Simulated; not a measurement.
# ZnO: P on a O site

Aim: put P on a O site into a supercell of ZnO, relax it, and see where its spin, its levels and any extra charge sit.

Computed with an electronic-structure code (DFT PBE, scalar-relativistic, plane waves, PAW, unless a step's input says otherwise).

### 1 The starting structure

It takes space group P4_2/mnm (No. 136, tetragonal). The conventional cell has a = 5.518 Å, b = 5.518 Å, c = 3.259 Å, α = 90.00°, β = 90.00°, γ = 90.00°. Around Zn (site symmetry m2m) lie 4 O at 1.94 to 2.01 Å. O (site symmetry m2m) is surrounded by 4 Zn at 1.94 to 2.01 Å.

As a file:

```cif
data_structure
_symmetry_space_group_name_H-M 'P4_2/mnm'
_symmetry_Int_Tables_number 136
_cell_length_a 5.5176
_cell_length_b 5.5176
_cell_length_c 3.2588
_cell_angle_alpha 90.000
_cell_angle_beta 90.000
_cell_angle_gamma 90.000
_cell_volume 99.21
loop_
_atom_site_label
_atom_site_type_symbol
_atom_site_symmetry_multiplicity
_atom_site_Wyckoff_symbol
_atom_site_fract_x
_atom_site_fract_y
_atom_site_fract_z
_atom_site_occupancy
Zn1 Zn 4 g 0.68197 0.68197 0.50000 1
O1 O 4 f 0.31725 0.68275 0.50000 1
```

The runs take a perfect supercell of 64 atoms; the defect goes to fractional position (0.500, 0.012, 0.329).

### 2 The perfect supercell

The input, input.yaml:

```yaml
crystal:
  lattice:
    - [5.51757, 5.51757, -3.258779]
    - [-5.51757, 5.51757, 3.258779]
    - [5.51757, -5.51757, 9.776337]
  atoms:
    - { symbol: Zn, position: [0.181973, 0.170493, 0.170493] }
    - { symbol: Zn, position: [0.181973, 0.420493, 0.420493] }
    - { symbol: Zn, position: [0.681973, 0.670493, 0.170493] }
    - { symbol: Zn, position: [0.181973, 0.670493, 0.670493] }
    - { symbol: Zn, position: [0.181973, 0.920493, 0.920493] }
    - { symbol: Zn, position: [0.681973, 0.920493, 0.420493] }
    - { symbol: Zn, position: [0.681973, 0.170493, 0.670493] }
    - { symbol: Zn, position: [0.681973, 0.420493, 0.920493] }
    - { symbol: Zn, position: [0.818027, 0.329507, 0.329507] }
    - { symbol: Zn, position: [0.818027, 0.579507, 0.579507] }
    - { symbol: Zn, position: [0.318027, 0.829507, 0.329507] }
    - { symbol: Zn, position: [0.818027, 0.829507, 0.829507] }
    - { symbol: Zn, position: [0.818027, 0.079507, 0.079507] }
    - { symbol: Zn, position: [0.318027, 0.079507, 0.579507] }
    - { symbol: Zn, position: [0.318027, 0.329507, 0.829507] }
    - { symbol: Zn, position: [0.318027, 0.579507, 0.079507] }
    - { symbol: Zn, position: [0.5, 0.988521, 0.170493] }
    - { symbol: Zn, position: [0.5, 0.238521, 0.420493] }
    - { symbol: Zn, position: [0.0, 0.488521, 0.170493] }
    - { symbol: Zn, position: [0.5, 0.488521, 0.670493] }
    - { symbol: Zn, position: [0.5, 0.738521, 0.920493] }
    - { symbol: Zn, position: [0.0, 0.738521, 0.420493] }
    - { symbol: Zn, position: [0.0, 0.988521, 0.670493] }
    - { symbol: Zn, position: [0.0, 0.238521, 0.920493] }
    - { symbol: Zn, position: [0.5, 0.261479, 0.079507] }
    - { symbol: Zn, position: [0.5, 0.511479, 0.329507] }
    - { symbol: Zn, position: [0.0, 0.761479, 0.079507] }
    - { symbol: Zn, position: [0.5, 0.761479, 0.579507] }
    - { symbol: Zn, position: [0.5, 0.011479, 0.829507] }
    - { symbol: Zn, position: [0.0, 0.011479, 0.329507] }
    - { symbol: Zn, position: [0.0, 0.261479, 0.579507] }
    - { symbol: Zn, position: [0.0, 0.511479, 0.829507] }
    - { symbol: O, position: [0.5, 0.012064, 0.329312] }
    - { symbol: O, position: [0.5, 0.262064, 0.579312] }
    - { symbol: O, position: [0.0, 0.512064, 0.329312] }
    - { symbol: O, position: [0.5, 0.512064, 0.829312] }
    - { symbol: O, position: [0.5, 0.762064, 0.079312] }
    - { symbol: O, position: [0.0, 0.762064, 0.579312] }
    - { symbol: O, position: [0.0, 0.012064, 0.829312] }
    - { symbol: O, position: [0.0, 0.262064, 0.079312] }
    - { symbol: O, position: [0.5, 0.487936, 0.170688] }
    - { symbol: O, position: [0.5, 0.737936, 0.420688] }
    - { symbol: O, position: [0.0, 0.987936, 0.170688] }
    - { symbol: O, position: [0.5, 0.987936, 0.670688] }
    - { symbol: O, position: [0.5, 0.237936, 0.920688] }
    - { symbol: O, position: [0.0, 0.237936, 0.420688] }
    - { symbol: O, position: [0.0, 0.487936, 0.670688] }
    - { symbol: O, position: [0.0, 0.737936, 0.920688] }
    - { symbol: O, position: [0.682753, 0.170688, 0.170688] }
    - { symbol: O, position: [0.682753, 0.420688, 0.420688] }
    - { symbol: O, position: [0.182753, 0.670688, 0.170688] }
    - { symbol: O, position: [0.682753, 0.670688, 0.670688] }
    - { symbol: O, position: [0.682753, 0.920688, 0.920688] }
    - { symbol: O, position: [0.182753, 0.920688, 0.420688] }
    - { symbol: O, position: [0.182753, 0.170688, 0.670688] }
    - { symbol: O, position: [0.182753, 0.420688, 0.920688] }
    - { symbol: O, position: [0.317247, 0.079312, 0.079312] }
    - { symbol: O, position: [0.317247, 0.329312, 0.329312] }
    - { symbol: O, position: [0.817247, 0.579312, 0.079312] }
    - { symbol: O, position: [0.317247, 0.579312, 0.579312] }
    - { symbol: O, position: [0.317247, 0.829312, 0.829312] }
    - { symbol: O, position: [0.817247, 0.829312, 0.329312] }
    - { symbol: O, position: [0.817247, 0.079312, 0.579312] }
    - { symbol: O, position: [0.817247, 0.329312, 0.829312] }
basis:
  ecutwfc: 420
  fft_grid_basis: typed
kpoints:
  mp_grid: { grid: [2, 2, 2] }
hamiltonian:
  xc: pbe
  pseudopotentials: { kind: paw }
scf:
  occupations: { method: gaussian, width: 0.05 }
output:
  forces: true
  stress: false
  eigenvalues: true
  bader: false
  write_density: true
  volumetric_format: npy
```

Command:

```
dft run input.yaml --threads 8 --pin off --max-ram 16384MiB --backend cpu --events-out ev --progress --plain --runs-dir out
```

Standard output, cut to the lines that bear on the results:

```text
Warning: the atoms were moved onto the symmetric positions of the space group found under crystal.symmetry.tolerance 1.0e-5 (fractional; no operation is sought that the atoms, as they stand in a round, miss by more than twice it, and no atom is moved by as much as it), and the run uses [...]
Warning: RAYON_NUM_THREADS=8 ignored (pool sized by the plan → 8); use --threads N
[...]
Pseudopotentials: kind: paw
Pseudopotential: Zn, paw, valence charge 12, recommended cutoff 420 eV (normal), Zn.paw
Pseudopotential: O, paw, valence charge 6, recommended cutoff 420 eV (normal), O.paw
Functional definition: PBE
[...]
Crystal: 64 atoms, lattice volume = 793.671 Å³
Basis set: ecut = 420 eV, 15551 PW (Γ), exchange–correlation on 120×120×180 points (8 copies of the dense FFT grid, shifted against one another)
[...]
SCF iter   1: F=—  HF=-124377.127198 eV  |F-HF|=—  |Δ(HF+E_count)|=         —  Δρ=1.41e-3  dr2=8.49e-3  ethr=1.77e-3  ⟨swp⟩=6.0  Hψ=8126  notcnv=0  defer=13
[...]
SCF iter   8: F=-124377.141695 eV  HF=-124377.141695 eV  |F-HF|=5.84e-9  |Δ(HF+E_count)|=   3.29e-7  Δρ=2.17e-6  dr2=3.69e-8  ethr=1.74e-11  ⟨swp⟩=9.2  Hψ=8410  notcnv=0
[...]
SCF converged after 8 iterations
Free energy (F): -124377.141695 eV
[...]
E sigma→0 (E₀):  -124377.141695 eV
Fermi energy:    7.186494 eV
[...]
--- Forces (eV/Å), atoms counted from 1 ---
  atom   1  Zn     0.02499050     0.02510338    -0.00017071
  atom   2  Zn     0.02499050     0.02510338    -0.00017071
  atom   3  Zn     0.02499050     0.02510338    -0.00017071
  atom   4  Zn     0.02499050     0.02510338    -0.00017071
  atom   5  Zn     0.02499050     0.02510338    -0.00017071
  atom   6  Zn     0.02499050     0.02510338    -0.00017071
  atom   7  Zn     0.02499050     0.02510338    -0.00017071
  atom   8  Zn     0.02499050     0.02510338    -0.00017071
[...]
--- Band table (eV; the first three rows and the last of 6) ---
[...]
```

Wall time 37 s (8 threads of Arm Neoverse N1, shared host); peak memory 7.4 GiB.

### 3 Relaxing the defect cell


input.yaml: that of step 2 with these lines changed.

```diff
@@ -11,3 +11,3 @@
     - { symbol: Zn, position: [0.181973, 0.920493, 0.920493] }
-    - { symbol: Zn, position: [0.681973, 0.920493, 0.420493] }
+    - { symbol: Zn, position: [0.6813325036, 0.924602043, 0.4229389388], spin: 0.5 }
     - { symbol: Zn, position: [0.681973, 0.170493, 0.670493] }
@@ -16,3 +16,3 @@
     - { symbol: Zn, position: [0.818027, 0.579507, 0.579507] }
-    - { symbol: Zn, position: [0.318027, 0.829507, 0.329507] }
+    - { symbol: Zn, position: [0.3161908559, 0.8303841719, 0.3305968809], spin: 0.5 }
     - { symbol: Zn, position: [0.818027, 0.829507, 0.829507] }
@@ -22,4 +22,4 @@
     - { symbol: Zn, position: [0.318027, 0.579507, 0.079507] }
-    - { symbol: Zn, position: [0.5, 0.988521, 0.170493] }
-    - { symbol: Zn, position: [0.5, 0.238521, 0.420493] }
+    - { symbol: Zn, position: [0.5053702972, 0.9844317801, 0.1736447512], spin: 0.5 }
+    - { symbol: Zn, position: [0.503900637, 0.2414402559, 0.4239226829], spin: 0.5 }
     - { symbol: Zn, position: [0.0, 0.488521, 0.170493] }
@@ -38,3 +38,3 @@
     - { symbol: Zn, position: [0.0, 0.511479, 0.829507] }
-    - { symbol: O, position: [0.5, 0.012064, 0.329312] }
+    - { symbol: P, position: [0.4944381891, 0.0060856884, 0.3283330363], spin: 0.5 }
     - { symbol: O, position: [0.5, 0.262064, 0.579312] }
@@ -47,3 +47,3 @@
     - { symbol: O, position: [0.5, 0.487936, 0.170688] }
-    - { symbol: O, position: [0.5, 0.737936, 0.420688] }
+    - { symbol: O, position: [0.5008497042, 0.731793717, 0.4217043172] }
     - { symbol: O, position: [0.0, 0.987936, 0.170688] }
@@ -70,2 +70,4 @@
     - { symbol: O, position: [0.817247, 0.329312, 0.829312] }
+magnetization:
+  spin_polarized: true
 basis:
@@ -83,5 +85,10 @@
   stress: false
-  eigenvalues: true
+  eigenvalues: false
   bader: false
-  write_density: true
+  write_density: false
   volumetric_format: npy
+  populations: true
+relax:
+  adjacent_minimum: "off"
+  max_steps: 30
+  f_tol: 0.05
```

Command:

```
dft run input.yaml --threads 8 --pin off --max-ram 16384MiB --backend cpu --events-out ev --progress --plain --runs-dir out
```

Standard output:

```text
settings of this run that can trade accuracy for cost: output.eigenvalues: false. Do not mix this run's numbers with those of runs without the same settings; the input reference describes each key
Warning: RAYON_NUM_THREADS=8 ignored (pool sized by the plan → 8); use --threads N
Engine: dft, aarch64-unknown-linux-gnu
[... 2 set-up lines as earlier in the session ...]
Pseudopotential: P, paw, valence charge 5, recommended cutoff 420 eV (normal), P.paw
[... 2 set-up lines as earlier in the session ...]
  parameter kappa = 0.804
  parameter beta = 0.06672455060314922
  exchange = pbe_x(kappa = kappa, mu = beta*pi^2/3)
  correlation = pbe_c(beta = beta)
Crystal: 64 atoms, lattice volume = 793.671 Å³
Basis set: ecut = 420 eV, 15551 PW (Γ), exchange–correlation on 120×120×180 points (8 copies of the dense FFT grid, shifted against one another)
Bands: 353, of which v1, the nominal top of the filled ones, is band 288 counted from 1 (287 counted from 0)
Symmetry: 1 space group operations
Space group: P1 (ITA 1), of the structure as read, at distance tolerance 9.3e-5 Å
Magnetic group: BNS 1.1 (UNI 1), of the structure as read, at distance tolerance 9.3e-5 Å
k-points: 8
Non-local potential: Zn, projectors of the file, l = 0: 2, l = 1: 2, l = 2: 3, l = 3: 1
Non-local potential: P, projectors of the file, l = 0: 2, l = 1: 2, l = 2: 2
Non-local potential: O, projectors of the file, l = 0: 2, l = 1: 2, l = 2: 1
PAW form: soft (Blöchl's): semilocal exchange-correlation on the pseudo side does not see the compensation charge
PAW one-centre angular grid: Zn, 590 points (default); XC on 64 Gauss nodes
PAW one-centre angular grid: P, 110 points (default); XC on 64 Gauss nodes
PAW one-centre angular grid: O, 110 points (default); XC on 64 Gauss nodes
Initial density: superposition of atomic densities (chi_scale 0.1, normalization cell, long waves kept (reshape's long-wave potential 0.43 eV rms))
Starting moments: Σ|m| = 2.5 μB on 5 of 64 sites
Initial wavefunctions: pseudopotential atomic-orbital guess
Functional: x = pbe(κ = 0.804, μ = 0.2195149727645171), c = pbe(β = 0.06672455060314922)
SCF iter   1: F=—  HF=-124578.402020 eV  |F-HF|=—  |Δ(HF+E_count)|=         —  Δρ=5.58e-2 (↑4.70e-2 ↓5.58e-2)  dr2=5.70e1  dr2_m=2.01e0  M=0.021 μB ∫|m|=0.169 μB  β_m=0.30  ethr=3.10e-3  ⟨swp⟩=6.0  Hψ=23546  notcnv=0  defer=85
preconditioner: auto → Kerker (q_TF=auto, 2.586 Å⁻¹)  [metal: Δε(μ)=0.011 eV  Ē_g=13.721 eV  σ=0.050 eV  W_gap=0.12  n_scr=238 (ndim 8)  ℏωp=31.6 eV  f_vac=0.003  D(μ)=9.17/eV (n_scr^D=32)]
spin=Collinear: Kerker preconditioning applied to the charge; magnetization (m = ρ↑ − ρ↓) channel mixes plain (no charge-response kernel on spin).
SCF iter   2: F=—  HF=-124567.992864 eV  |F-HF|=—  |Δ(HF+E_count)|=    1.04e1  Δρ=3.26e-2 (↑2.70e-2 ↓3.26e-2)  dr2=2.73e1  dr2_m=9.90e-1  M=0.012 μB ∫|m|=0.126 μB  β_m=0.30  ethr=3.10e-3  ⟨swp⟩=2.1  Hψ=10654  notcnv=0  defer=953
SCF iter   3: F=—  HF=-124562.117393 eV  |F-HF|=—  |Δ(HF+E_count)|=    5.88e0  Δρ=1.21e-2 (↑1.08e-2 ↓1.21e-2)  dr2=8.10e0  dr2_m=4.80e-1  M=0.110 μB ∫|m|=0.142 μB  β_m=0.30  ethr=3.10e-3  ⟨swp⟩=2.0  Hψ=10684  notcnv=0  defer=964
SCF iter   4: F=—  HF=-124560.724490 eV  |F-HF|=—  |Δ(HF+E_count)|=    1.39e0  Δρ=8.92e-3 (↑8.92e-3 ↓7.36e-3)  dr2=1.18e0  dr2_m=2.15e-1  M=0.313 μB ∫|m|=0.320 μB  β_m=0.30  ethr=1.41e-3  ⟨swp⟩=2.9  Hψ=8908  notcnv=0  defer=964
SCF iter   5: F=—  HF=-124560.574093 eV  |F-HF|=—  |Δ(HF+E_count)|=   1.50e-1  Δρ=6.59e-3 (↑6.59e-3 ↓5.52e-3)  dr2=9.17e-1  dr2_m=1.02e-1  M=0.431 μB ∫|m|=0.434 μB  β_m=0.30  ethr=2.05e-4  ⟨swp⟩=2.0  Hψ=10684  notcnv=0  defer=964
SCF iter   6: F=—  HF=-124560.492354 eV  |F-HF|=—  |Δ(HF+E_count)|=   8.17e-2  Δρ=3.56e-3 (↑3.56e-3 ↓3.11e-3)  dr2=4.24e-1  dr2_m=4.68e-2  M=0.542 μB ∫|m|=0.547 μB  β_m=0.30  ethr=1.59e-4  ⟨swp⟩=2.1  Hψ=8873  notcnv=0  defer=964
[... 158 lines left out ...]
    - { symbol: O, position: [0.4995843128400688, 0.4910060443502058, 0.169555566401771] }
    - { symbol: O, position: [0.49947783502969395, 0.7426029202654987, 0.42220846272271606] }
    - { symbol: O, position: [0.006085786509172131, 0.9843408415938018, 0.17383902446173735] }
    - { symbol: O, position: [0.5004618661855521, 0.9896130128295055, 0.6709301062857584] }
    - { symbol: O, position: [0.5000431175729272, 0.23908261775479378, 0.9175102020606223] }
    - { symbol: O, position: [-0.005892524534886395, 0.2325545080388647, 0.41974371468666843] }
    - { symbol: O, position: [-0.0013371244957911949, 0.4875425893098265, 0.6710250232603763] }
    - { symbol: O, position: [0.0010262595683409176, 0.7376772953380522, 0.9222839368254749] }
    - { symbol: O, position: [0.6886634648500758, 0.17653581761871212, 0.16156538553625163] }
    - { symbol: O, position: [0.6847382464718513, 0.4385544509644186, 0.4230079604153818] }
    - { symbol: O, position: [0.17324804359251725, 0.6514764355355752, 0.1687939512208418] }
    - { symbol: O, position: [0.6805494091681817, 0.674973217499927, 0.6718056606318997] }
    - { symbol: O, position: [0.6844858331006727, 0.9225279391524204, 0.920200792689332] }
    - { symbol: O, position: [0.17441518917088825, 0.9107999978959569, 0.4267943889157316] }
    - { symbol: O, position: [0.1843397342775166, 0.17343286596058116, 0.6703060796325138] }
    - { symbol: O, position: [0.18403995278291238, 0.42123813243615127, 0.9201962609790972] }
    - { symbol: O, position: [0.31964245925928736, 0.08497601381343521, 0.07255672686114312] }
    - { symbol: O, position: [0.3152576202261973, 0.3448338967493234, 0.3319229525840485] }
    - { symbol: O, position: [0.8162676521023065, 0.575086400155789, 0.0791955120131937] }
    - { symbol: O, position: [0.3139705624231714, 0.5801668308562474, 0.5773687725508915] }
    - { symbol: O, position: [0.3184167900088611, 0.8304720565077849, 0.8279764340459277] }
    - { symbol: O, position: [0.8182332019659523, 0.8210797417962813, 0.3297441158783631] }
    - { symbol: O, position: [0.8231372388828888, 0.07792946662743291, 0.5863431826107446] }
    - { symbol: O, position: [0.8217782544715159, 0.3277129595969641, 0.8317865362388679] }
--- Löwdin populations: 64 sites ---
  site symbol       q [e]    m [muB]
     0     Zn     10.5709     0.0010
     1     Zn     10.5699     0.0016
     2     Zn     10.5653     0.0003
     3     Zn     10.5716     0.0004
     4     Zn     10.5694     0.0020
     5     Zn     10.5953     0.0257
     6     Zn     10.5657     0.0000
     7     Zn     10.5680     0.0001
     8     Zn     10.5726    -0.0000
     9     Zn     10.5701     0.0007
    10     Zn     10.6040     0.0141
    11     Zn     10.5703     0.0004
    12     Zn     10.5702     0.0010
    13     Zn     10.5654     0.0005
    14     Zn     10.5668     0.0001
    15     Zn     10.5652     0.0001
    16     Zn     10.6135     0.0159
    17     Zn     10.6181     0.0129
    18     Zn     10.5680     0.0005
    19     Zn     10.5681     0.0004
    20     Zn     10.5670     0.0006
    21     Zn     10.5648     0.0023
    22     Zn     10.5653     0.0016
    23     Zn     10.5686     0.0000
    24     Zn     10.5648     0.0013
    25     Zn     10.5617     0.0049
    26     Zn     10.5744     0.0000
    27     Zn     10.5656     0.0046
    28     Zn     10.5682     0.0002
    29     Zn     10.5739     0.0000
    30     Zn     10.5718     0.0000
    31     Zn     10.5722     0.0001
    32      P      6.2753     0.5249
    33      O      7.2591     0.0013
    34      O      7.2598     0.0044
    35      O      7.2642     0.0017
    36      O      7.2581     0.0036
    37      O      7.2635     0.0027
    38      O      7.2623     0.0049
    39      O      7.2599     0.0023
    40      O      7.2626     0.0026
    41      O      7.2129     0.1197
    42      O      7.2506     0.0015
    43      O      7.2627     0.0021
    44      O      7.2628     0.0034
    45      O      7.2528     0.0012
    46      O      7.2564     0.0009
    47      O      7.2553     0.0009
    48      O      7.2487     0.0238
    49      O      7.2495     0.0245
    50      O      7.2553     0.0093
    51      O      7.2586     0.0049
    52      O      7.2592     0.0012
    53      O      7.2538     0.0142
    54      O      7.2606     0.0025
    55      O      7.2613     0.0003
    56      O      7.2431     0.0461
    57      O      7.2440     0.0427
    58      O      7.2585     0.0012
    59      O      7.2556     0.0055
    60      O      7.2591     0.0017
    61      O      7.2516     0.0260
    62      O      7.2541     0.0224
    63      O      7.2600     0.0002
  spilling = 0.009499 (of n_electrons = 575.000000)
settings of this run that can trade accuracy for cost: output.eigenvalues: false. Do not mix this run's numbers with those of runs without the same settings; the input reference describes each key
```

Run time: 11 min. Hardware: 8 threads of Arm Neoverse N1, shared host; peak memory 10 GiB.

```csv
step,energy from step 1 (eV),largest force component (eV/Å)
1,0.000,4.713
2,-1.952,1.230
3,-2.239,0.253
4,-2.300,0.116
5,-2.304,0.035
```

(Part 1 of 3 ends here.)
